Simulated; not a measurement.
**InH2+ (triplet): one geometry, many settings at angle H2–In1–H3 = 68.6°**

What do other methods and options give for InH2+ (triplet) at this geometry, and how long do they take?

Method: the settings change from run to run; program: unnamed code, Gaussian basis.

13 further runs of the same task are left out: 11 that didn't finish, 2 set aside as unsound or not needed.

## 1. The geometry

The geometry derives from a PBE0/def2-TZVP stationary point (not a proven minimum). One angle is set to the value named; bond lengths are kept. No spin-orbit coupling is included. Elements past krypton take def2 core potentials.

3 atoms, charge 1, spin multiplicity 3.

Atoms are counted from 1 here; the program's logs count them from 0.

Bond lengths: In1–H2 1.966 Å, In1–H3 1.966 Å. Angles: H2–In1–H3 68.6°.

## 2. HF/def2-SVP

in.yaml

```yaml
crystal:
  periodic: [false, false, false]
  atoms:
    - {symbol: In, position_ang: [0.000000, 0.000000, -0.028028]}
    - {symbol: H, position_ang: [0.000000, 1.108090, 1.596371]}
    - {symbol: H, position_ang: [0.000000, -1.108090, 1.596371]}
basis:
  gaussian: {orbitals: def2-SVP, fitting: {mean_field: def2-universal-jkfit}}
total_charge: 1
magnetization: {spin_polarized: true, initial_magnetization: 2}
hamiltonian: {xc: hf}
output: {orbitals: {seedname: orbitals}}
```

The run is started by

```console
$ dft run in.yaml --threads 1 --pin off --events-out ev --progress --plain --max-ram 2393MiB
```

Log:

```text
Functional definition: HF
  name "HF"
  cite "Fock, Z. Phys. 61, 126 (1930) doi:10.1007/BF01340294"
  parent pbe
  exchange = exact_x
  correlation = 0
254 factors; integrals over basis functions are off by at most 4.7e-1 eV
mean field evaluation 1: about -5169.7994 eV, gradient 6.0e0 eV
mean field evaluation 2: about -5170.3080 eV, gradient 2.6e0 eV
mean field evaluation 4: about -5170.4574 eV, gradient 2.9e-1 eV
mean field -5170.46040987 eV, -190.0109153987 hartree, gradient 1.9e-5 eV, S^2 2.065056; 0 other end points of the search recorded, 0 dependent functions left out
reference -5170.46040987 eV, -190.0109153987 hartree; 12, 10 occupied and 24, 26 virtual orbitals, 254 factors
Total energy: -5170.46040987 eV, -190.0109153987 hartree
```

Wall time 0.66 s (1 thread of Intel Xeon at 2.50GHz, shared host).

From the report: ⟨S²⟩ of the determinant 2.065 (pure triplet: 2.00).

## 3. HF/def2-SVP

Edit in.yaml of step 2 so:

```diff
@@ -7,3 +7,3 @@
 basis:
-  gaussian: {orbitals: def2-SVP, fitting: {mean_field: def2-universal-jkfit}}
+  gaussian: {orbitals: def2-SVP}
 total_charge: 1
@@ -11,2 +11,2 @@
 hamiltonian: {xc: hf}
-output: {orbitals: {seedname: orbitals}}
+output: {forces: true, orbitals: {seedname: orbitals}}
```

Same command.

Log, shortened:

```text
Functional definition: HF
  name "HF"
  cite "Fock, Z. Phys. 61, 126 (1930) doi:10.1007/BF01340294"
  parent pbe
[...]
441 factors; integrals over basis functions are off by at most 5.4e-4 eV
[...]
mean field -5170.46062897 eV, -190.0109234505 hartree, gradient 1.6e-5 eV, S^2 2.065077; 0 other end points of the search recorded, 0 dependent functions left out
[...]
reference -5170.46062897 eV, -190.0109234505 hartree; 12, 10 occupied and 24, 26 virtual orbitals, 441 factors
Total energy: -5170.46062897 eV, -190.0109234505 hartree
Atom 0 at     0.000000     0.000000    -0.028028 Å, force    -0.000000    -0.000000    -0.328448 eV/Å
Atom 1 at     0.000000     1.108090     1.596371 Å, force    -0.000000     0.204600     0.164224 eV/Å
Atom 2 at     0.000000    -1.108090     1.596371 Å, force    -0.000000    -0.204600     0.164224 eV/Å
Dipole moment:     0.000000    -0.000000     0.099779 e Å
```

Wall time 2.5 s (1 thread of Intel Xeon at 2.50GHz, shared host).

From the report: ⟨S²⟩ of the determinant 2.065 (pure triplet: 2.00).

## 4. NEVPT2(2,3)/def2-SVP

Edit in.yaml of step 3 so:

```diff
@@ -9,4 +9,4 @@
 total_charge: 1
-magnetization: {spin_polarized: true, initial_magnetization: 2}
-hamiltonian: {xc: hf}
-output: {forces: true, orbitals: {seedname: orbitals}}
+magnetization: {spin_polarized: false, initial_magnetization: 2}
+correlation: {method: sc_nevpt2, electrons: outside_noble_gas, active_space: {window: {electrons: 2, orbitals: 3}}}
+scf: {lower_state_search: full}
```

The command is unchanged.

Log, shortened:

```text
Functional definition: HF
  name "HF"
  cite "Fock, Z. Phys. 61, 126 (1930) doi:10.1007/BF01340294"
  parent pbe
[...]
441 factors; integrals over basis functions are off by at most 5.4e-4 eV
[...]
mean field -5170.02728281 eV, -189.9949982728 hartree, gradient 6.7e-7 eV, S^2 2.000000; 4 other end points of the search recorded, 0 dependent functions left out
reference -5170.02728281 eV, -189.9949982728 hartree; 12, 10 occupied and 24, 26 virtual orbitals, 441 factors
state -5170.02728281 eV, -189.9949982728 hartree
state -5170.02728281 eV, -189.9949982728 hartree; corrected -5171.27809849 eV, -190.0409649013 hartree
WARN: 1 active orbitals are nearly empty or full. The corrections depend on them more than the energy does, and are more stable in an active space without them
Total energy: -5171.27809849 eV, -190.0409649013 hartree
```

It took 4.2 s on 1 thread of Intel Xeon at 2.50GHz, shared host.

From the report: 2 determinants; active occupations 1.00, 1.00, 0.00. The report marks this result as in doubt.

## 5. CCSDT(Q)/B/def2-SVPD

in.yaml

```yaml
crystal:
  periodic: [false, false, false]
  atoms:
    - {symbol: In, position_ang: [0.000000, 0.000000, -0.028028]}
    - {symbol: H, position_ang: [0.000000, 1.108090, 1.596371]}
    - {symbol: H, position_ang: [0.000000, -1.108090, 1.596371]}
basis:
  gaussian: {orbitals: def2-SVPD}
total_charge: 1
magnetization: {spin_polarized: false, initial_magnetization: 2}
hamiltonian: {xc: {name: PBE0}}
correlation: {method: ccsdt_q_b, electrons: outside_noble_gas}
```

Launched as before.

Log, shortened:

```text
Functional definition: PBE0
  name "PBE0"
  cite "Adamo & Barone, J. Chem. Phys. 110, 6158 (1999) doi:10.1063/1.478522"
  cite "Perdew, Burke & Ernzerhof, Phys. Rev. Lett. 77, 3865 (1996) doi:10.1103/PhysRevLett.77.3865"
  parent pbe
[...]
1012 factors; integrals over basis functions are off by at most 1.8e-7 eV
[...]
mean field -5195.14192144 eV, -190.9179442194 hartree, gradient 1.1e-6 eV, S^2 2.000000; 0 other end points of the search recorded, 0 dependent functions left out
9 core orbitals not correlated: weight in the atoms' cores, before any rotation towards them, 0.997 or more for the frozen orbitals, at most 0.003 for the correlated occupied ones
reference -5169.84937000 eV, -189.9884600979 hartree; 3, 1 occupied and 36, 38 virtual orbitals, 1012 factors
second order -1.01390489 eV of doubles, -0.29383319 eV of singles
cycle   1  -1.57124665 eV  change   -2.6e-1 eV  update   5.5e-2
[...]
cycle  13  -1.74315245 eV  change    1.6e-7 eV  update   2.9e-7
perturbative correction -0.00025805 eV, -0.0000094830 hartree
Total energy: -5171.59278050 eV, -190.0525292519 hartree
```

Wall time 21 s (1 thread of Intel Xeon at 2.50GHz, shared host).

From the report: correlation -1.7434 eV; T1 0.049; largest double amplitude 0.10. The orbitals are Kohn-Sham ones, so correlation energy and T1 don't compare with those on Hartree-Fock orbitals.

## 6. CISD/def2-TZVPP

in.yaml

```yaml
crystal:
  periodic: [false, false, false]
  atoms:
    - {symbol: In, position_ang: [0.000000, 0.000000, -0.028028]}
    - {symbol: H, position_ang: [0.000000, 1.108090, 1.596371]}
    - {symbol: H, position_ang: [0.000000, -1.108090, 1.596371]}
basis:
  gaussian: {orbitals: def2-TZVPP}
total_charge: 1
magnetization: {spin_polarized: false, initial_magnetization: 2}
correlation: {active_space: {ras: {orbitals: [1, 2, 66], electrons: 4, max_holes: 2, max_particles: 2}, fixed_orbitals: true}}
scf: {lower_state_search: off}
output: {forces: true}
```

Same command.

Log, shortened:

```text
Functional definition: HF
  name "HF"
  cite "Fock, Z. Phys. 61, 126 (1930) doi:10.1007/BF01340294"
  parent pbe
[...]
631 factors; integrals over basis functions are off by at most 9.1e-4 eV
[...]
mean field -5170.20664876 eV, -190.0015898500 hartree, gradient 1.3e-6 eV, S^2 2.000000; 0 other end points of the search recorded, 0 dependent functions left out
reference -5170.20664876 eV, -190.0015898500 hartree; 12, 10 occupied and 66, 68 virtual orbitals, 631 factors
state -5171.96018395 eV, -190.0660310796 hartree
[...]
Total energy: -5171.96018395 eV, -190.0660310796 hartree
Atom 0 at     0.000000     0.000000    -0.028028 Å, force    -0.000000    -0.000000    -0.085089 eV/Å
Atom 1 at     0.000000     1.108090     1.596371 Å, force     0.000000     0.008486     0.042545 eV/Å
Atom 2 at     0.000000    -1.108090     1.596371 Å, force     0.000000    -0.008486     0.042545 eV/Å
Dipole moment:    -0.000000    -0.000000     0.097071 e Å
Checks for a lower state left out: starts, cluster_reference, orbital_swaps, neighbouring_geometries, increment
```

It took 28 s on 1 thread of Intel Xeon at 2.50GHz, shared host; peak memory 0.68 GiB.

From the report: 14,794 determinants.

## 7. BCCD(T) on ROHF/def2-TZVP

in.yaml

```yaml
crystal:
  periodic: [false, false, false]
  atoms:
    - {symbol: In, position_ang: [0.000000, 0.000000, -0.028028]}
    - {symbol: H, position_ang: [0.000000, 1.108090, 1.596371]}
    - {symbol: H, position_ang: [0.000000, -1.108090, 1.596371]}
basis:
  gaussian: {orbitals: def2-TZVP}
total_charge: 1
magnetization: {spin_polarized: false, initial_magnetization: 2}
correlation: {method: bccd_t, electrons: outside_noble_gas, diis_vectors: 12}
accuracy: high
output: {forces: true}
```

Same command.

Log, shortened:

```text
Functional definition: HF
  name "HF"
  cite "Fock, Z. Phys. 61, 126 (1930) doi:10.1007/BF01340294"
  parent pbe
[...]
1179 factors; integrals over basis functions are off by at most 3.1e-9 eV
[...]
mean field -5170.19282254 eV, -190.0010817457 hartree, gradient 9.3e-8 eV, S^2 2.000000; 0 other end points of the search recorded, 0 dependent functions left out
[...]
9 core orbitals not correlated: weight in the atoms' cores, before any rotation towards them, 0.997 or more for the frozen orbitals, at most 0.003 for the correlated occupied ones
reference -5170.19282254 eV, -190.0010817457 hartree; 3, 1 occupied and 50, 52 virtual orbitals, 1179 factors
second order -1.06088859 eV of doubles, -0.22985163 eV of singles
cycle   1  -1.55121511 eV  change   -2.6e-1 eV  update   5.3e-2
[...]
cycle  21  -1.68208268 eV  change   5.4e-11 eV  update  6.4e-11
perturbative correction -0.02448870 eV, -0.0008999433 hartree
[...]
Total energy: -5171.89939392 eV, -190.0637970871 hartree
Atom 0 at     0.000000     0.000000    -0.028028 Å, force    -0.000000    -0.000000    -0.025289 eV/Å
Atom 1 at     0.000000     1.108090     1.596371 Å, force     0.000000     0.035867     0.012644 eV/Å
Atom 2 at     0.000000    -1.108090     1.596371 Å, force     0.000000    -0.035867     0.012644 eV/Å
Dipole moment:     0.000000     0.000000     0.103260 e Å
```

It took 36 s on 1 thread of Intel Xeon at 2.50GHz, shared host; peak memory 0.57 GiB.

From the report: correlation -1.7066 eV; largest double amplitude 0.09.

## 8. The runs in one table

Where basis and cores are those of an earlier FCI/def2-TZVPP run (-5171.9945 eV), and the state is the same kind, the miss against it is given. † marks a result that the program doubts.

```
                                  level         correlated  functions  energy (eV)  from FCI (meV)    time
                            HF/def2-SVP                            36   -5170.4604                  0.66 s
                            HF/def2-SVP                            36   -5170.4606                   2.5 s
                 NEVPT2(2,3)/def2-SVP †  outside noble gas         36   -5171.2781                   4.2 s
CCSDT(Q)/B/def2-SVPD (on PBE0 orbitals)  outside noble gas         48   -5171.5928                    21 s
                        CISD/def2-TZVPP  outside noble gas         78   -5171.9602            34.4    28 s
              BCCD(T) on ROHF/def2-TZVP  outside noble gas         62   -5171.8994                    36 s
```

## 9. What came out

| quantity | value |
| --- | --- |
| runs | 6 |
| quickest | HF/def2-SVP, 0.66 s |
| slowest | BCCD(T) on ROHF/def2-TZVP, 36 s |

What this shows: Total energies in different bases, with other cores or another treatment of relativity can't be set against each other. BCCD(T) on ROHF/def2-TZVP took 54 times as long as HF/def2-SVP; the jobs differ in more than the method.
